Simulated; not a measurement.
# CrB2: energy against volume, part 2 of 2

Aim, for CrB2: follow energy and moments against volume.

DFT PBE, scalar-relativistic, plane waves, PAW.

### 8 V/V0 = 1.1, start: ferromagnetic

File input.yaml:

```yaml
crystal:
  lattice:
    - [3.065873977, 0.0, 0.0]
    - [-1.5329369885, 2.6551247489, 0.0]
    - [0.0, 0.0, 3.1690999545]
  atoms:
    - { symbol: Cr, position: [0.0, 0.0, 0.0], spin: 3.0 }
    - { symbol: B, position: [0.3333333333, 0.6666666667, 0.5] }
    - { symbol: B, position: [0.6666666667, 0.3333333333, 0.5] }
basis:
  ecutwfc: 420
kpoints:
  mp_grid: { grid: [18, 18, 14] }
hamiltonian:
  xc: pbe
scf:
  occupations: { method: gaussian, width: 0.1 }
  lower_state_search: "off"
output:
  forces: true
  stress: true
  eigenvalues: true
  populations: true
magnetization:
  spin_polarized: true
```

Launch:

```
dft run input.yaml --threads 1 --pin off --max-ram 2560MiB --backend cpu --events-out ev --progress --plain --runs-dir out
```

The program printed, cut to the lines that bear on the results:

```text
[...]
SCF converged after 11 iterations
Magnetization: 1.7972 μB (10.8986 up, 9.1014 down)
Absolute magnetization: 2.0042 μB (∫|ρ↑−ρ↓|, with the PAW one-centre terms)
Spin contamination: 0.0366 ħ² per cell (⟨S²⟩ above its minimum at these occupations)
Per-site moments (μB) at R_I (Å): [(1.7496610625642137, 0.9799799444442491), (-0.030431040234184577, 0.7301593059452487), (-0.030431040234184605, 0.7301593059452487)]
Free energy (F): -3690.395249 eV
[...]
E sigma→0 (E₀):  -3690.389654 eV
Entropy (-TS):   -0.011190 eV (-3.730 meV/atom)
Fermi energy:    14.655794 eV
[...]
--- Forces (eV/Å), atoms counted from 1 ---
  atom   1  Cr     0.00000000     0.00000000     0.00000000
  atom   2  B      0.00000000    -0.00000000     0.00000000
  atom   3  B      0.00000000     0.00000000     0.00000000
[...]
--- Stress (GPa, compression-positive) ---
      -22.071295       0.000000       0.000000
        0.000000     -22.071295       0.000000
        0.000000       0.000000     -19.872864
  P = ⅓ Tr σ = -21.3385 GPa (-213.385 kbar)
--- Band table (eV; the first three rows and the last of 592) ---
  k-point 0 ↑: bands = ["-58.0505", "-29.4568", "-29.3252", "-29.3252", "0.7661", "11.2104", "11.2104", "11.2820", "12.2154", "14.1375", "14.1375", "16.5040", "16.5040", "19.7362", "19.7362", "21.2915"]
[...]
--- Löwdin populations: 3 sites ---
  site symbol       q [e]    m [muB]
     0     Cr     13.2309     1.9264
     1      B      3.3641    -0.0644
     2      B      3.3641    -0.0644
  spilling = 0.002048 (of n_electrons = 20.000000)
```

Run time: 22 s. Hardware: 1 thread of Arm Neoverse V1, shared host; peak memory 0.44 GiB.

Result: -1230.1299 eV/atom at zero smearing, pressure -21.34 GPa and no gap on the mesh. Site moments in spheres: Cr +1.75 μB; cell moment 1.80 μB.

### 9 V/V0 = 1.18, start: ferromagnetic

input.yaml: that of step 8 with these lines changed.

```diff
@@ -2,5 +2,5 @@
   lattice:
-    - [3.065873977, 0.0, 0.0]
-    - [-1.5329369885, 2.6551247489, 0.0]
-    - [0.0, 0.0, 3.1690999545]
+    - [3.1384658439, 0.0, 0.0]
+    - [-1.569232922, 2.7179911497, 0.0]
+    - [0.0, 0.0, 3.2441359421]
   atoms:
```

Launch:

```
dft run input.yaml --threads 1 --pin off --max-ram 2560MiB --backend cpu --events-out ev --progress --plain --runs-dir out
```

The program printed:

```text
Warning: RAYON_NUM_THREADS=1 ignored (pool sized by the plan → 1); use --threads N
[... 9 set-up lines as earlier in the session ...]
Crystal: 3 atoms, lattice volume = 27.674 Å³
Basis set: ecut = 420 eV, 551 PW (Γ), exchange–correlation on 48×48×48 points (8 copies of the dense FFT grid, shifted against one another)
Bands: 16, of which v1, the nominal top of the filled ones, is band 10 counted from 1 (9 counted from 0)
[... 1 set-up line as earlier in the session ...]
Space group: P6/mmm (ITA 191), of the structure as read, at distance tolerance 3.0e-5 Å
Magnetic group: BNS 191.233 (UNI 1463), of the structure as read, at distance tolerance 3.0e-5 Å
k-points: 296 of 4536
[... 6 set-up lines as earlier in the session ...]
Starting moments: Σ|m| = 3 μB on 1 of 3 sites
[... 2 set-up lines as earlier in the session ...]
SCF iter   1: F=—  HF=-3695.281538 eV  |F-HF|=—  |Δ(HF+E_count)|=         —  Δρ=2.28e-1 (↑2.28e-1 ↓8.18e-2)  dr2=3.38e1  dr2_m=1.85e0  M=1.302 μB ∫|m|=1.387 μB  β_m=0.30  ethr=3.10e-3  ⟨swp⟩=4.2  Hψ=39621  notcnv=0
preconditioner: auto → none  [metal: Δε(μ)=0.003 eV  Ē_g=10.065 eV  σ=0.100 eV  W_gap=0.01  n_scr=8 (ndim 8)  ℏωp=24.5 eV  f_vac=0.000  D(μ)=1.96/eV (n_scr^D=20)  sad-step TF]
SCF iter   2: F=—  HF=-3690.436983 eV  |F-HF|=—  |Δ(HF+E_count)|=    4.84e0  Δρ=4.56e-2 (↑4.56e-2 ↓3.09e-2)  dr2=1.74e0  dr2_m=1.28e-1  M=2.120 μB ∫|m|=2.349 μB  β_m=0.30  ethr=3.10e-3  ⟨swp⟩=3.0  Hψ=25601  notcnv=0  defer=600
Mixer restart at iter 2: flushing history
spin-set hold released at iteration 2 (the charge has settled, or the pull on large starting moments outlasts its swing): the magnetisation degrees of freedom join the quasi-Newton model from the next iteration; the mixer history was flushed
SCF iter   3: F=—  HF=-3690.187057 eV  |F-HF|=—  |Δ(HF+E_count)|=   2.50e-1  Δρ=4.15e-2 (↑4.15e-2 ↓3.17e-2)  dr2=8.16e-1  dr2_m=4.56e-2  M=2.170 μB ∫|m|=2.551 μB  β_m=0.28  ethr=3.10e-3  ⟨swp⟩=2.2  Hψ=17329  notcnv=0  defer=736
SCF iter   4: F=—  HF=-3690.071234 eV  |F-HF|=—  |Δ(HF+E_count)|=   1.16e-1  Δρ=2.34e-2 (↑2.34e-2 ↓1.49e-2)  dr2=2.35e-1  dr2_m=5.21e-2  M=2.083 μB ∫|m|=2.376 μB  β_m=0.32  ethr=3.10e-3  ⟨swp⟩=2.5  Hψ=18592  notcnv=0  defer=780
SCF iter   5: F=—  HF=-3690.063799 eV  |F-HF|=—  |Δ(HF+E_count)|=   7.44e-3  Δρ=1.20e-2 (↑1.20e-2 ↓9.13e-3)  dr2=2.86e-2  dr2_m=1.99e-2  M=2.054 μB ∫|m|=2.369 μB  β_m=0.54  ethr=1.18e-3  ⟨swp⟩=2.1  Hψ=13056  notcnv=0  defer=782
SCF iter   6: F=—  HF=-3690.084278 eV  |F-HF|=—  |Δ(HF+E_count)|=   2.05e-2  Δρ=4.82e-3 (↑4.82e-3 ↓3.03e-3)  dr2=3.55e-3  dr2_m=3.46e-3  M=2.007 μB ∫|m|=2.313 μB  β_m=0.69  ethr=1.43e-4  ⟨swp⟩=2.7  Hψ=17962  notcnv=0  defer=778
SCF iter   7: F=—  HF=-3690.087013 eV  |F-HF|=—  |Δ(HF+E_count)|=   2.74e-3  Δρ=2.36e-3 (↑2.36e-3 ↓3.42e-4)  dr2=1.67e-3  dr2_m=4.27e-4  M=1.983 μB ∫|m|=2.273 μB  β_m=0.85  ethr=1.78e-5  ⟨swp⟩=2.6  Hψ=15594  notcnv=0  defer=770
SCF iter   8: F=—  HF=-3690.086946 eV  |F-HF|=—  |Δ(HF+E_count)|=   6.68e-5  Δρ=7.22e-4 (↑7.22e-4 ↓1.55e-4)  dr2=2.27e-4  dr2_m=2.29e-5  M=1.978 μB ∫|m|=2.260 μB  β_m=0.84  ethr=8.37e-6  ⟨swp⟩=1.3  Hψ=9312  notcnv=0  defer=760
SCF iter   9: F=—  HF=-3690.086915 eV  |F-HF|=—  |Δ(HF+E_count)|=   3.10e-5  Δρ=7.36e-5 (↑7.36e-5 ↓3.07e-5)  dr2=7.05e-7  dr2_m=6.50e-7  M=1.977 μB ∫|m|=2.259 μB  β_m=0.92  ethr=1.13e-6  ⟨swp⟩=1.5  Hψ=9549  notcnv=0  defer=758
SCF iter  10: F=—  HF=-3690.086917 eV  |F-HF|=—  |Δ(HF+E_count)|=   2.26e-6  Δρ=1.77e-5 (↑1.77e-5 ↓9.68e-6)  dr2=1.74e-7  dr2_m=2.19e-8  M=1.977 μB ∫|m|=2.258 μB  β_m=0.96  ethr=5.00e-10  ⟨swp⟩=7.8  Hψ=46003  notcnv=0
SCF iter  11: F=-3690.086917 eV  HF=-3690.086917 eV  |F-HF|=1.29e-9  |Δ(HF+E_count)|=   1.81e-8  Δρ=2.36e-6 (↑2.36e-6 ↓2.27e-6)  dr2=3.43e-9  dr2_m=8.52e-10  M=1.977 μB ∫|m|=2.258 μB  ethr=5.00e-10  ⟨swp⟩=3.3  Hψ=23892  notcnv=0
SCF 1 converged in 11 iterations: F = -3690.086917 eV  dr2 = 3.43e-9
SCF converged after 11 iterations
Magnetization: 1.9769 μB (10.9884 up, 9.0116 down)
Absolute magnetization: 2.2583 μB (∫|ρ↑−ρ↓|, with the PAW one-centre terms)
Spin contamination: 0.0506 ħ² per cell (⟨S²⟩ above its minimum at these occupations)
Per-site moments (μB) at R_I (Å): [(1.9615790903136836, 1.0031833031474935), (-0.04151101822442623, 0.7474475661712353), (-0.041511018224426266, 0.7474475661712353)]
Free energy (F): -3690.086917 eV
Harris-Foulkes:  -3690.086917 eV  (|F-HF|=1.29e-9)
Internal energy: -3690.077280 eV  (E = F + TS)
E sigma→0 (E₀):  -3690.082099 eV
Entropy (-TS):   -0.009638 eV (-3.213 meV/atom)
Fermi energy:    13.401682 eV
--- Per-component energies (eV) ---
  E_band       = -188.042746
  E_kinetic    = 434.061825
  E_local      = -1604.365633  (includes V_loc(G=0)·N_el)
  E_nonlocal   = 101.999628
  E_hartree    = 688.824707
  E_xc         = -201.720525
  E_vxc        = -251.526567  (∫ρ·V_xc dr)
  E_paw        = -1353.114739  (= ΣΔE_a)
  E_vpaw       = -245.861062  (= ΣTr[D̂ρ^β])
  E_aug_tail   = 0.000327  (compensation charges beyond the density's cutoff)
  E_ewald      = -1755.762870
  E_smearing   = -0.009638  (= −TS)
  E_closure    = -0.000000  (closes the sum)
  Σ components = -3690.086917   (vs F -3690.086917, Δ=0.00e0)
--- Forces (eV/Å), atoms counted from 1 ---
  atom   1  Cr     0.00000000     0.00000000     0.00000000
  atom   2  B      0.00000000     0.00000000     0.00000000
  atom   3  B     -0.00000000    -0.00000000     0.00000000
  max |Σ_I F_I| component: 3.70e-17 eV/Å
--- Stress (GPa, compression-positive) ---
      -32.983238       0.000000       0.000000
        0.000000     -32.983238       0.000000
        0.000000       0.000000     -26.914527
  P = ⅓ Tr σ = -30.9603 GPa (-309.603 kbar)
--- Band table (eV; the first three rows and the last of 592) ---
  k-point 0 ↑: bands = ["-59.2860", "-30.6953", "-30.5616", "-30.5616", "0.1239", "10.2576", "10.2576", "10.3057", "11.2075", "12.8914", "12.8914", "15.1370", "15.1370", "18.3714", "18.3714", "19.5758"]
  k-point 1 ↑: bands = ["-59.2859", "-30.6977", "-30.5614", "-30.5614", "0.1836", "9.9179", "10.3039", "10.3039", "11.4126", "12.8136", "12.8136", "15.0612", "15.0612", "18.5274", "18.5274", "19.5825"]
  k-point 2 ↑: bands = ["-59.2854", "-30.7042", "-30.5609", "-30.5609", "0.3593", "9.1373", "10.4415", "10.4415", "11.7122", "12.6120", "12.6120", "14.8414", "14.8414", "18.9577", "18.9577", "19.6019"]
  k-point 295 ↓: bands = ["-57.0999", "-28.5868", "-28.4920", "-28.4920", "5.3316", "5.3316", "7.6625", "10.2284", "10.2284", "15.5091", "16.1352", "16.1352", "16.5171", "16.5171", "18.5431", "23.7261"]
--- Löwdin populations: 3 sites ---
  site symbol       q [e]    m [muB]
     0     Cr     13.2035     2.1503
     1      B      3.3775    -0.0866
     2      B      3.3775    -0.0866
  spilling = 0.002070 (of n_electrons = 20.000000)
```

Run time: 22 s. Hardware: 1 thread of Arm Neoverse V1, shared host; peak memory 0.45 GiB.

This run gives -1230.0274 eV/atom at zero smearing, pressure -30.96 GPa and no gap on the mesh. Site moments in spheres: Cr +1.96 μB; cell moment 1.98 μB.

### 10 What the volume changes

The cell is scaled evenly at fixed fractional positions; V0 is the volume of the base cell. Start: ferromagnetic. The moments by site are integrated in spheres around the atoms, sized by the neighbour distance.

```
V/V0  energy above the lowest (meV/atom)  pressure (GPa)  cell moment (μB)  site moments (μB)
0.80                                 302            82.0              0.44           Cr +0.37
0.86                                 117            45.8              0.67           Cr +0.59
0.92                                23.7            19.3              0.85           Cr +0.77
0.96                                0.00             5.6              0.96           Cr +0.89
1.00                                0.01            -4.5              1.22           Cr +1.16
1.04                                16.5           -12.3              1.49           Cr +1.43
1.10                                66.2           -21.3              1.80           Cr +1.75
1.18                                 169           -31.0              1.98           Cr +1.96
```

### 11 Summary of results

What follows sums up all 2 parts.

```
                           quantity        value
lowest point, start “ferromagnetic”  V/V0 = 0.96
```

**Reading.** For the start “ferromagnetic” the lowest point lies at V/V0 = 0.96. The pressure passes through zero near V/V0 = 0.982, about 7.68 Å³/atom. The largest site moment goes from 0.37 μB at the smallest volume to 1.96 μB at the largest, growing as the bands narrow.
